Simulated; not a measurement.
# BeAs+ (triplet): PBE0, B3LYP over a scan of the distance As1–Be2, cc-pVDZ

How well do these functionals follow the top wave-function level for BeAs+ (triplet) over a scan of the distance As1–Be2?

Method: cc-pVDZ, all electrons in the functionals; program: unnamed code, Gaussian basis.

To be run: PBE0, B3LYP, at 1.722 Å; 1.867 Å; 2.126 Å; 2.331 Å; 2.654 Å; 2.972 Å; 3.468 Å; 3.844 Å; 4.563 Å; 5.804 Å; 7.401 Å.

52 further runs of the same task are left out: 25 for a known fault of the program, 2 for a mislabelled method, 20 that didn't finish, 5 set aside as unsound or not needed.

## Step 1: The geometry

The geometry derives from a PBE0/def2-TZVP stationary point (not a proven minimum). One bond is set to the value named and the two fragments are kept rigid. No spin-orbit coupling is included. The filled d shell of As may be among the frozen orbitals whatever the setting's name suggests; the logs give the count.

2 atoms, charge 1, spin multiplicity 3.

Atoms are counted from 1 here; the program's logs count them from 0.

Bond lengths: As1–Be2 2.126 Å.

Geometry (Å):

```xyz
2

As    0.00000    0.00000    0.00000
Be    0.00000    0.00000    2.12550
```

No dispersion term is added. B3LYP takes the VWN-RPA correlation.

The geometry shown and the zero of energy belong to the point 2.126 Å. The yardstick, FCI, and other wave-function levels (R restricted, U unrestricted, valence and pair active spaces) come from earlier runs.

## Step 2: PBE0, 1.722 Å

in.yaml

```yaml
crystal:
  periodic: [false, false, false]
  atoms:
    - {symbol: As, position_ang: [0.000000, 0.000000, 0.000000]}
    - {symbol: Be, position_ang: [0.000000, 0.000000, 1.722000]}
basis:
  gaussian: {orbitals: cc-pVDZ}
total_charge: 1
magnetization: {spin_polarized: true, initial_magnetization: 2}
hamiltonian: {xc: {name: PBE0}}
output: {orbitals: {seedname: orbitals}}
```

The run is started by

```bash
$ dft run in.yaml --threads 1 --pin off --events-out ev --progress --plain --max-ram 2393MiB
```

Output:

```text
Functional definition: PBE0
  name "PBE0"
  cite "Adamo & Barone, J. Chem. Phys. 110, 6158 (1999) doi:10.1063/1.478522"
  cite "Perdew, Burke & Ernzerhof, Phys. Rev. Lett. 77, 3865 (1996) doi:10.1103/PhysRevLett.77.3865"
  parent pbe
  parameter a = 0.25
  parameter kappa = 0.804
  parameter beta = 0.06672455060314922
  exchange = (1 - a)*pbe_x(kappa = kappa, mu = beta*pi^2/3) + a*exact_x
  correlation = pbe_c(beta = beta)
459 factors; integrals over basis functions are off by at most 1.1e-3 eV
mean field evaluation 1: about -61220.2891 eV, gradient 1.3e1 eV
mean field evaluation 2: about -61219.8416 eV, gradient 1.6e1 eV
mean field evaluation 4: about -61221.7359 eV, gradient 4.5e-1 eV
mean field evaluation 8: about -61221.8124 eV, gradient 5.5e-2 eV
mean field evaluation 16: about -61221.8127 eV, gradient 2.2e-4 eV
mean field -61221.81271752 eV, -2249.8601197338 hartree, gradient 2.7e-5 eV, S^2 2.004197; 1 other end points of the search recorded, 0 dependent functions left out
reference -61221.81274158 eV, -2249.8601206181 hartree; 19, 17 occupied and 22, 24 virtual orbitals, 459 factors
Total energy: -61221.81274158 eV, -2249.8601206181 hartree
```

Wall time 1.3 s (1 thread of Arm Neoverse V2, shared host).

From the report: ⟨S²⟩ of the determinant 2.004 (pure triplet: 2.00).

## Step 3: PBE0, 1.867 Å

Edit in.yaml of step 2 so:

```diff
@@ -4,3 +4,3 @@
     - {symbol: As, position_ang: [0.000000, 0.000000, 0.000000]}
-    - {symbol: Be, position_ang: [0.000000, 0.000000, 1.722000]}
+    - {symbol: Be, position_ang: [0.000000, 0.000000, 1.867000]}
 basis:
```

Launched as before.

Output:

```text
Functional definition: PBE0
  name "PBE0"
  cite "Adamo & Barone, J. Chem. Phys. 110, 6158 (1999) doi:10.1063/1.478522"
  cite "Perdew, Burke & Ernzerhof, Phys. Rev. Lett. 77, 3865 (1996) doi:10.1103/PhysRevLett.77.3865"
  parent pbe
  parameter a = 0.25
  parameter kappa = 0.804
  parameter beta = 0.06672455060314922
  exchange = (1 - a)*pbe_x(kappa = kappa, mu = beta*pi^2/3) + a*exact_x
  correlation = pbe_c(beta = beta)
459 factors; integrals over basis functions are off by at most 1.1e-3 eV
mean field evaluation 1: about -61221.1275 eV, gradient 1.3e1 eV
mean field evaluation 2: about -61219.7969 eV, gradient 1.9e1 eV
mean field evaluation 4: about -61222.7280 eV, gradient 5.6e-1 eV
mean field evaluation 8: about -61222.8007 eV, gradient 4.9e-2 eV
mean field evaluation 16: about -61222.8009 eV, gradient 1.8e-4 eV
mean field -61222.80092023 eV, -2249.8964355136 hartree, gradient 1.0e-5 eV, S^2 2.003248; 0 other end points of the search recorded, 0 dependent functions left out
reference -61222.80094387 eV, -2249.8964363824 hartree; 19, 17 occupied and 22, 24 virtual orbitals, 459 factors
Total energy: -61222.80094387 eV, -2249.8964363824 hartree
```

It took 1.2 s on 1 thread of Arm Neoverse V2, shared host.

From the report: ⟨S²⟩ of the determinant 2.003 (pure triplet: 2.00).

## Step 4: PBE0, 2.126 Å

Edit in.yaml of step 3 so:

```diff
@@ -4,3 +4,3 @@
     - {symbol: As, position_ang: [0.000000, 0.000000, 0.000000]}
-    - {symbol: Be, position_ang: [0.000000, 0.000000, 1.867000]}
+    - {symbol: Be, position_ang: [0.000000, 0.000000, 2.125500]}
 basis:
```

The command is unchanged.

Output:

```text
Functional definition: PBE0
  name "PBE0"
  cite "Adamo & Barone, J. Chem. Phys. 110, 6158 (1999) doi:10.1063/1.478522"
  cite "Perdew, Burke & Ernzerhof, Phys. Rev. Lett. 77, 3865 (1996) doi:10.1103/PhysRevLett.77.3865"
  parent pbe
  parameter a = 0.25
  parameter kappa = 0.804
  parameter beta = 0.06672455060314922
  exchange = (1 - a)*pbe_x(kappa = kappa, mu = beta*pi^2/3) + a*exact_x
  correlation = pbe_c(beta = beta)
459 factors; integrals over basis functions are off by at most 8.2e-4 eV
mean field evaluation 1: about -61221.2525 eV, gradient 1.4e1 eV
mean field evaluation 2: about -61217.2407 eV, gradient 2.5e1 eV
mean field evaluation 4: about -61223.2171 eV, gradient 9.0e-1 eV
mean field evaluation 8: about -61223.2777 eV, gradient 2.8e-2 eV
mean field evaluation 16: about -61223.2779 eV, gradient 3.4e-4 eV
mean field -61223.27787968 eV, -2249.9139634501 hartree, gradient 4.3e-5 eV, S^2 2.009535; 2 other end points of the search recorded, 0 dependent functions left out
reference -61223.27790268 eV, -2249.9139642951 hartree; 19, 17 occupied and 22, 24 virtual orbitals, 459 factors
Total energy: -61223.27790268 eV, -2249.9139642951 hartree
```

Wall time 1.4 s (1 thread of Arm Neoverse V2, shared host).

From the report: ⟨S²⟩ of the determinant 2.010 (pure triplet: 2.00).

Orbitals, density, ELF and potential are computed afterwards from the orbital file.

Frontier orbitals at PBE0/cc-pVDZ (alpha spin), with the share of their density that lies nearest to each atom:

```
orbital  energy (eV)             lies on
 HOMO-1       -13.12  As1 82 %; Be2 18 %
   HOMO       -13.12  As1 82 %; Be2 18 %
   LUMO        -9.64  Be2 83 %; As1 17 %
```

ELF in a plane through or near 2 of the atoms.

Ten even steps from '0' (0.00) to '9' (1.00):
```
0000000000000000000000000000
0000000011000000000000000000
0000001222211112332200000000
0000123455432234566531000000
0001134566543345777642000000
0002357776665567888764100000
0013578765455678887776310000
0025687531124688420135521000
0026787335532585112003631000
0036786354662584599502642000
0136786363552584599502642000
0026787336642585114003631000
0025687532224688421135521000
0013578765445678887666310000
0002357777665567888764100000
0001134666543345777642000000
0000123455432234566431000000
0000001222211112332100000000
0000000000000000000000000000
0000000000000000000000000000
```
The map spans 7.3 Å across and 5.2 Å up, centred on the molecule. Atoms in the plane (x, y in Å): As1 (-1.1, 0.0), Be2 (1.1, 0.0).

log10 of the density (e/Å³) in the same plane.

Values, 10 rows by 14 columns:
```
-4.0 -3.9 -3.5 -3.0 -2.8 -2.7 -2.7 -2.9 -3.0 -3.1 -3.4 -3.7 -4.0 -4.0
-4.0 -3.1 -2.7 -2.2 -1.9 -1.9 -1.9 -2.0 -2.1 -2.3 -2.6 -3.1 -3.5 -4.0
-3.5 -2.7 -2.2 -1.6 -1.3 -1.2 -1.3 -1.4 -1.5 -1.7 -2.1 -2.7 -3.1 -3.7
-3.1 -2.2 -1.7 -0.9 -0.4 -0.4 -0.5 -0.8 -0.9 -1.1 -1.6 -2.2 -2.7 -3.4
-2.9 -2.0 -1.3 -0.4  0.7  1.2  0.1 -0.3 -0.2  0.3 -1.3 -1.9 -2.5 -3.2
-2.8 -1.9 -1.2 -0.3  1.3  1.9  0.5 -0.3  0.5  1.3 -1.2 -1.9 -2.4 -3.2
-3.0 -2.1 -1.4 -0.6  0.0  0.2 -0.2 -0.5 -0.7 -0.9 -1.4 -2.0 -2.6 -3.3
-3.3 -2.4 -1.9 -1.2 -0.8 -0.8 -0.9 -1.1 -1.2 -1.4 -1.8 -2.4 -2.9 -3.6
-3.7 -2.8 -2.3 -1.8 -1.5 -1.4 -1.5 -1.6 -1.7 -1.9 -2.3 -2.8 -3.2 -3.8
-4.0 -3.5 -3.1 -2.6 -2.3 -2.3 -2.3 -2.4 -2.6 -2.7 -3.0 -3.4 -3.8 -4.0
```
The map spans 7.3 Å across and 5.2 Å up, centred on the molecule. Atoms in the plane (x, y in Å): As1 (-1.1, 0.0), Be2 (1.1, 0.0).

On the surface of density 0.002 e/bohr³ the electrostatic potential runs from 4.92 V near As1 to 12.47 V near Be2.

The spin density lies nearest to As1 84 %; Be2 16 %.

## Step 5: PBE0, 2.331 Å

Edit in.yaml of step 4 so:

```diff
@@ -4,3 +4,3 @@
     - {symbol: As, position_ang: [0.000000, 0.000000, 0.000000]}
-    - {symbol: Be, position_ang: [0.000000, 0.000000, 2.125500]}
+    - {symbol: Be, position_ang: [0.000000, 0.000000, 2.331000]}
 basis:
```

The command is unchanged.

Output, cut to the lines that bear on the results:

```text
Functional definition: PBE0
  name "PBE0"
  cite "Adamo & Barone, J. Chem. Phys. 110, 6158 (1999) doi:10.1063/1.478522"
  cite "Perdew, Burke & Ernzerhof, Phys. Rev. Lett. 77, 3865 (1996) doi:10.1103/PhysRevLett.77.3865"
  parent pbe
[...]
459 factors; integrals over basis functions are off by at most 8.0e-4 eV
[...]
mean field -61223.13863789 eV, -2249.9088464085 hartree, gradient 1.1e-5 eV, S^2 2.049836; 2 other end points of the search recorded, 0 dependent functions left out
reference -61223.13866077 eV, -2249.9088472495 hartree; 19, 17 occupied and 22, 24 virtual orbitals, 459 factors
Total energy: -61223.13866077 eV, -2249.9088472495 hartree
```

Wall time 1.5 s (1 thread of Arm Neoverse V2, shared host).

From the report: ⟨S²⟩ of the determinant 2.050 (pure triplet: 2.00).

From 2.126 Å: +3.2 kcal/mol.

The fields below are evaluated on a grid from the run's orbitals.

Frontier orbitals at PBE0/cc-pVDZ (alpha spin), with the share of their density that lies nearest to each atom:

| orbital | energy (eV) | lies on |
| --- | --- | --- |
| HOMO-1 | -12.89 | As1 91 %; Be2 9 % |
| HOMO | -12.89 | As1 91 %; Be2 9 % |
| LUMO | -9.59 | Be2 79 %; As1 21 % |

ELF in a plane through or near 2 of the atoms.

Ten even steps from ' ' (0.00) to '@' (1.00):
```
                                                        
                ......                                  
            ..::----::..........::----::..              
        ..::--==++++==--::::::--++******==::            
        ::--==******++==------++**######**--..          
      ..--++**######****++==++##%%@@@@%%%%##==::        
    ..::++**####**++++++++**##%%@@%%%%%%%%%%##++::      
    ..--**####++::....--++####@@##::  ..++%%%%%%==      
    ..==####**----**++::--##%%%%::..::....**@@%%++..    
    ::==####++::**==**==--**%%##..%%@@**  ++@@@@**..    
    ::==####++::**--++==::**%%**..%%@@##  ++@@@@**..    
    ..==####**----**++::--##%%%%::..++  ..**@@%%++..    
    ..--**####++--::::--++####%%**--..::++%%%%##==      
    ..::++**####**++++++++****%%@@%%####%%%%##++::      
      ..--==**######****++==++##%%@@@@%%%%##==::        
        ::--==********==--::--++**##%%##**--..          
        ..::--==++++==--::::::--++****++==::            
            ..::----::..........::----::..              
                ......                                  
                                                        
```
The map spans 7.5 Å across and 5.2 Å up, centred on the molecule. Atoms in the plane (x, y in Å): As1 (-1.2, 0.0), Be2 (1.2, 0.0).

On the surface of density 0.002 e/bohr³ the electrostatic potential runs from 4.97 V near As1 to 10.42 V near Be2.

The spin density lies nearest to As1 90 %; Be2 10 % (both signs).

## Step 6: PBE0, 2.654 Å

in.yaml

```yaml
crystal:
  periodic: [false, false, false]
  atoms:
    - {symbol: As, position_ang: [0.000000, 0.000000, 0.000000]}
    - {symbol: Be, position_ang: [0.000000, 0.000000, 2.654000]}
basis:
  gaussian: {orbitals: cc-pVDZ}
total_charge: 1
magnetization: {spin_polarized: true, initial_magnetization: 2}
hamiltonian: {xc: {name: PBE0}}
output: {forces: true, orbitals: {seedname: orbitals}}
```

The command is unchanged.

Output, cut to the lines that bear on the results:

```text
Functional definition: PBE0
  name "PBE0"
  cite "Adamo & Barone, J. Chem. Phys. 110, 6158 (1999) doi:10.1063/1.478522"
  cite "Perdew, Burke & Ernzerhof, Phys. Rev. Lett. 77, 3865 (1996) doi:10.1103/PhysRevLett.77.3865"
  parent pbe
[...]
459 factors; integrals over basis functions are off by at most 1.2e-3 eV
[...]
mean field -61222.68199977 eV, -2249.8920652674 hartree, gradient 7.2e-6 eV, S^2 2.192730; 2 other end points of the search recorded, 0 dependent functions left out
[...]
reference -61222.68202356 eV, -2249.8920661416 hartree; 19, 17 occupied and 22, 24 virtual orbitals, 459 factors
Total energy: -61222.68202356 eV, -2249.8920661416 hartree
Atom 0 at     0.000000     0.000000     0.000000 Å, force    -0.000000    -0.000000     1.494367 eV/Å
Atom 1 at     0.000000     0.000000     2.654000 Å, force     0.000000     0.000000    -1.494367 eV/Å
Dipole moment:    -0.000000    -0.000000     1.588754 e Å
```

It took 2.3 s on 1 thread of Arm Neoverse V2, shared host.

From the report: ⟨S²⟩ of the determinant 2.193 (pure triplet: 2.00).

From 2.126 Å: +13.7 kcal/mol.

## Step 7: PBE0, 2.972 Å

in.yaml

```yaml
crystal:
  periodic: [false, false, false]
  atoms:
    - {symbol: As, position_ang: [0.000000, 0.000000, 0.000000]}
    - {symbol: Be, position_ang: [0.000000, 0.000000, 2.972000]}
basis:
  gaussian: {orbitals: cc-pVDZ}
total_charge: 1
magnetization: {spin_polarized: true, initial_magnetization: 2}
hamiltonian: {xc: {name: PBE0}}
output: {orbitals: {seedname: orbitals}}
```

Same command.

Output, cut to the lines that bear on the results:

```text
Functional definition: PBE0
  name "PBE0"
  cite "Adamo & Barone, J. Chem. Phys. 110, 6158 (1999) doi:10.1063/1.478522"
  cite "Perdew, Burke & Ernzerhof, Phys. Rev. Lett. 77, 3865 (1996) doi:10.1103/PhysRevLett.77.3865"
  parent pbe
[...]
459 factors; integrals over basis functions are off by at most 9.3e-4 eV
[...]
mean field -61222.23470094 eV, -2249.8756273384 hartree, gradient 1.1e-5 eV, S^2 2.344125; 2 other end points of the search recorded, 0 dependent functions left out
reference -61222.23472580 eV, -2249.8756282520 hartree; 19, 17 occupied and 22, 24 virtual orbitals, 459 factors
Total energy: -61222.23472580 eV, -2249.8756282520 hartree
```

Wall time 1.7 s (1 thread of Arm Neoverse V2, shared host).

From the report: ⟨S²⟩ of the determinant 2.344 (pure triplet: 2.00).

From 2.126 Å: +24.1 kcal/mol.

The fields below are evaluated on a grid from the run's orbitals.

Frontier orbitals at PBE0/cc-pVDZ (alpha spin), with the share of their density that lies nearest to each atom:

```
orbital  energy (eV)             lies on
   HOMO       -12.68            As1 98 %
   LUMO        -9.62  Be2 69 %; As1 31 %
```

ELF in a plane through or near 2 of the atoms.

Ten even steps from ' ' (0.00) to '@' (1.00):
```
                                                        
              ........              ....                
          ..::------::..        ::--======::            
        ..::==****++==--......::++##%%%%%%**==..        
        ..--++####**++==::....--**%%%%@@@@%%**--        
      ..::++##########++==::--**%%@@@@@@@@@@@@##::      
      ..--**##**++++****++====%%@@@@@@%%@@@@@@@@**..    
      ::==****::....::==++++**@@@@**..  --@@@@@@%%--    
      ::==++==--++++::::++**##@@##....::  ##@@@@@@==    
      ::==++--++==**==::==**##@@**::%%@@..**@@@@@@++    
      ::==++--++--++++::==**##@@**::%%@@..**@@@@@@++    
      ::==++==--****::::++**##@@##..----  ##@@@@@@==    
      ::==****--::::--==++++**%%@@**::::--@@@@@@%%--    
      ..--**##**++++****++====##@@@@%%%%@@@@@@@@**..    
      ..::++##########++==::--**%%@@@@@@@@@@@@##::      
        ..--++######**==::....--**%%@@@@@@%%**::        
        ..::==++**++==--......::==**%%%%%%**==..        
          ..::------::..        ::--======::            
              ........              ..                  
                                                        
```
The map spans 8.2 Å across and 5.2 Å up, centred on the molecule. Atoms in the plane (x, y in Å): As1 (-1.5, 0.0), Be2 (1.5, 0.0).

log10 of the density (e/Å³) in the same plane.

Values, 10 rows by 14 columns:
```
-4.0 -3.9 -3.3 -2.9 -2.6 -2.7 -2.9 -3.0 -3.0 -3.1 -3.2 -3.5 -3.9 -4.0
-4.0 -3.1 -2.5 -2.1 -1.8 -1.9 -2.1 -2.3 -2.3 -2.3 -2.4 -2.8 -3.3 -3.8
-3.6 -2.7 -2.0 -1.5 -1.1 -1.2 -1.6 -1.8 -1.7 -1.7 -1.8 -2.3 -2.8 -3.5
-3.2 -2.3 -1.5 -0.8 -0.3 -0.5 -0.9 -1.2 -1.1 -1.0 -1.2 -1.7 -2.3 -3.1
-3.0 -2.1 -1.2 -0.3  1.3  0.5 -0.5 -0.9 -0.7  0.2 -0.6 -1.3 -2.0 -2.8
-2.9 -2.0 -1.1 -0.2  2.0  1.0 -0.4 -0.8 -0.7  1.1  0.0 -1.3 -2.0 -2.8
-3.0 -2.2 -1.3 -0.5  0.2 -0.1 -0.7 -1.0 -0.9 -0.8 -1.0 -1.5 -2.1 -2.9
-3.3 -2.5 -1.8 -1.1 -0.7 -0.8 -1.2 -1.5 -1.4 -1.3 -1.5 -1.9 -2.6 -3.3
-3.7 -2.8 -2.2 -1.7 -1.4 -1.4 -1.7 -1.9 -1.9 -1.9 -2.0 -2.4 -3.0 -3.6
-4.0 -3.5 -2.9 -2.5 -2.2 -2.3 -2.5 -2.6 -2.7 -2.7 -2.8 -3.1 -3.6 -4.0
```
The map spans 8.2 Å across and 5.2 Å up, centred on the molecule. Atoms in the plane (x, y in Å): As1 (-1.5, 0.0), Be2 (1.5, 0.0).

On the surface of density 0.002 e/bohr³ the electrostatic potential runs from 4.89 V near As1 to 7.95 V near Be2.

The spin density lies nearest to As1 81 %; Be2 19 % (beta excess).

## Step 8: PBE0, 3.468 Å

in.yaml

```yaml
crystal:
  periodic: [false, false, false]
  atoms:
    - {symbol: As, position_ang: [0.000000, 0.000000, 0.000000]}
    - {symbol: Be, position_ang: [0.000000, 0.000000, 3.468000]}
basis:
  gaussian: {orbitals: cc-pVDZ}
total_charge: 1
magnetization: {spin_polarized: true, initial_magnetization: 2}
hamiltonian: {xc: {name: PBE0}}
output: {forces: true, orbitals: {seedname: orbitals}}
```

Launched as before.

Output, cut to the lines that bear on the results:

```text
Functional definition: PBE0
  name "PBE0"
  cite "Adamo & Barone, J. Chem. Phys. 110, 6158 (1999) doi:10.1063/1.478522"
  cite "Perdew, Burke & Ernzerhof, Phys. Rev. Lett. 77, 3865 (1996) doi:10.1103/PhysRevLett.77.3865"
  parent pbe
[...]
459 factors; integrals over basis functions are off by at most 7.4e-4 eV
[...]
mean field -61221.71619465 eV, -2249.8565725838 hartree, gradient 3.7e-5 eV, S^2 2.510739; 2 other end points of the search recorded, 0 dependent functions left out
[...]
reference -61221.71622070 eV, -2249.8565735409 hartree; 19, 17 occupied and 22, 24 virtual orbitals, 459 factors
Total energy: -61221.71622070 eV, -2249.8565735409 hartree
Atom 0 at     0.000000     0.000000     0.000000 Å, force    -0.000000    -0.000000     0.815772 eV/Å
Atom 1 at     0.000000     0.000000     3.468000 Å, force     0.000000     0.000000    -0.815772 eV/Å
Dipole moment:     0.000000     0.000000     1.828928 e Å
```

It took 2.2 s on 1 thread of Arm Neoverse V2, shared host.

From the report: ⟨S²⟩ of the determinant 2.511 (pure triplet: 2.00). The determinant is far from a pure spin state, so its energy mixes those of several spin states (harmless only where they are near-degenerate, as at dissociation).

From 2.126 Å: +36.0 kcal/mol.

## Step 9: PBE0, 3.844 Å

Edit in.yaml of step 8 so:

```diff
@@ -4,3 +4,3 @@
     - {symbol: As, position_ang: [0.000000, 0.000000, 0.000000]}
-    - {symbol: Be, position_ang: [0.000000, 0.000000, 3.468000]}
+    - {symbol: Be, position_ang: [0.000000, 0.000000, 3.844000]}
 basis:
```

Same command.

Output, cut to the lines that bear on the results:

```text
Functional definition: PBE0
  name "PBE0"
  cite "Adamo & Barone, J. Chem. Phys. 110, 6158 (1999) doi:10.1063/1.478522"
  cite "Perdew, Burke & Ernzerhof, Phys. Rev. Lett. 77, 3865 (1996) doi:10.1103/PhysRevLett.77.3865"
  parent pbe
[...]
459 factors; integrals over basis functions are off by at most 3.1e-4 eV
[...]
mean field -61221.46505896 eV, -2249.8473435173 hartree, gradient 1.9e-5 eV, S^2 2.573141; 3 other end points of the search recorded, 0 dependent functions left out
[...]
reference -61221.46508544 eV, -2249.8473444905 hartree; 19, 17 occupied and 22, 24 virtual orbitals, 459 factors
Total energy: -61221.46508544 eV, -2249.8473444905 hartree
Atom 0 at     0.000000     0.000000     0.000000 Å, force    -0.000000    -0.000000     0.533418 eV/Å
Atom 1 at     0.000000     0.000000     3.844000 Å, force     0.000000     0.000000    -0.533418 eV/Å
Dipole moment:     0.000000    -0.000000     2.029167 e Å
```

It took 3.2 s on 1 thread of Arm Neoverse V2, shared host.

From the report: ⟨S²⟩ of the determinant 2.573 (pure triplet: 2.00). The determinant is far from a pure spin state, so its energy mixes those of several spin states (harmless only where they are near-degenerate, as at dissociation).

From 2.126 Å: +41.8 kcal/mol.

## Step 10: PBE0, 4.563 Å

in.yaml

```yaml
crystal:
  periodic: [false, false, false]
  atoms:
    - {symbol: As, position_ang: [0.000000, 0.000000, 0.000000]}
    - {symbol: Be, position_ang: [0.000000, 0.000000, 4.563000]}
basis:
  gaussian: {orbitals: cc-pVDZ}
total_charge: 1
magnetization: {spin_polarized: true, initial_magnetization: 2}
hamiltonian: {xc: {name: PBE0}}
output: {orbitals: {seedname: orbitals}}
```

Launched as before.

Output, cut to the lines that bear on the results:

```text
Functional definition: PBE0
  name "PBE0"
  cite "Adamo & Barone, J. Chem. Phys. 110, 6158 (1999) doi:10.1063/1.478522"
  cite "Perdew, Burke & Ernzerhof, Phys. Rev. Lett. 77, 3865 (1996) doi:10.1103/PhysRevLett.77.3865"
  parent pbe
[...]
459 factors; integrals over basis functions are off by at most 2.1e-4 eV
[...]
mean field -61221.21820797 eV, -2249.8382719106 hartree, gradient 5.7e-6 eV, S^2 2.615236; 6 other end points of the search recorded, 0 dependent functions left out
reference -61221.21823552 eV, -2249.8382729233 hartree; 19, 17 occupied and 22, 24 virtual orbitals, 459 factors
Total energy: -61221.21823552 eV, -2249.8382729233 hartree
```

Run time: 4.1 s. Hardware: 1 thread of Arm Neoverse V2, shared host.

From the report: ⟨S²⟩ of the determinant 2.615 (pure triplet: 2.00). The determinant is far from a pure spin state, so its energy mixes those of several spin states (harmless only where they are near-degenerate, as at dissociation).

From 2.126 Å: +47.5 kcal/mol.

[end of part 1 of 2]
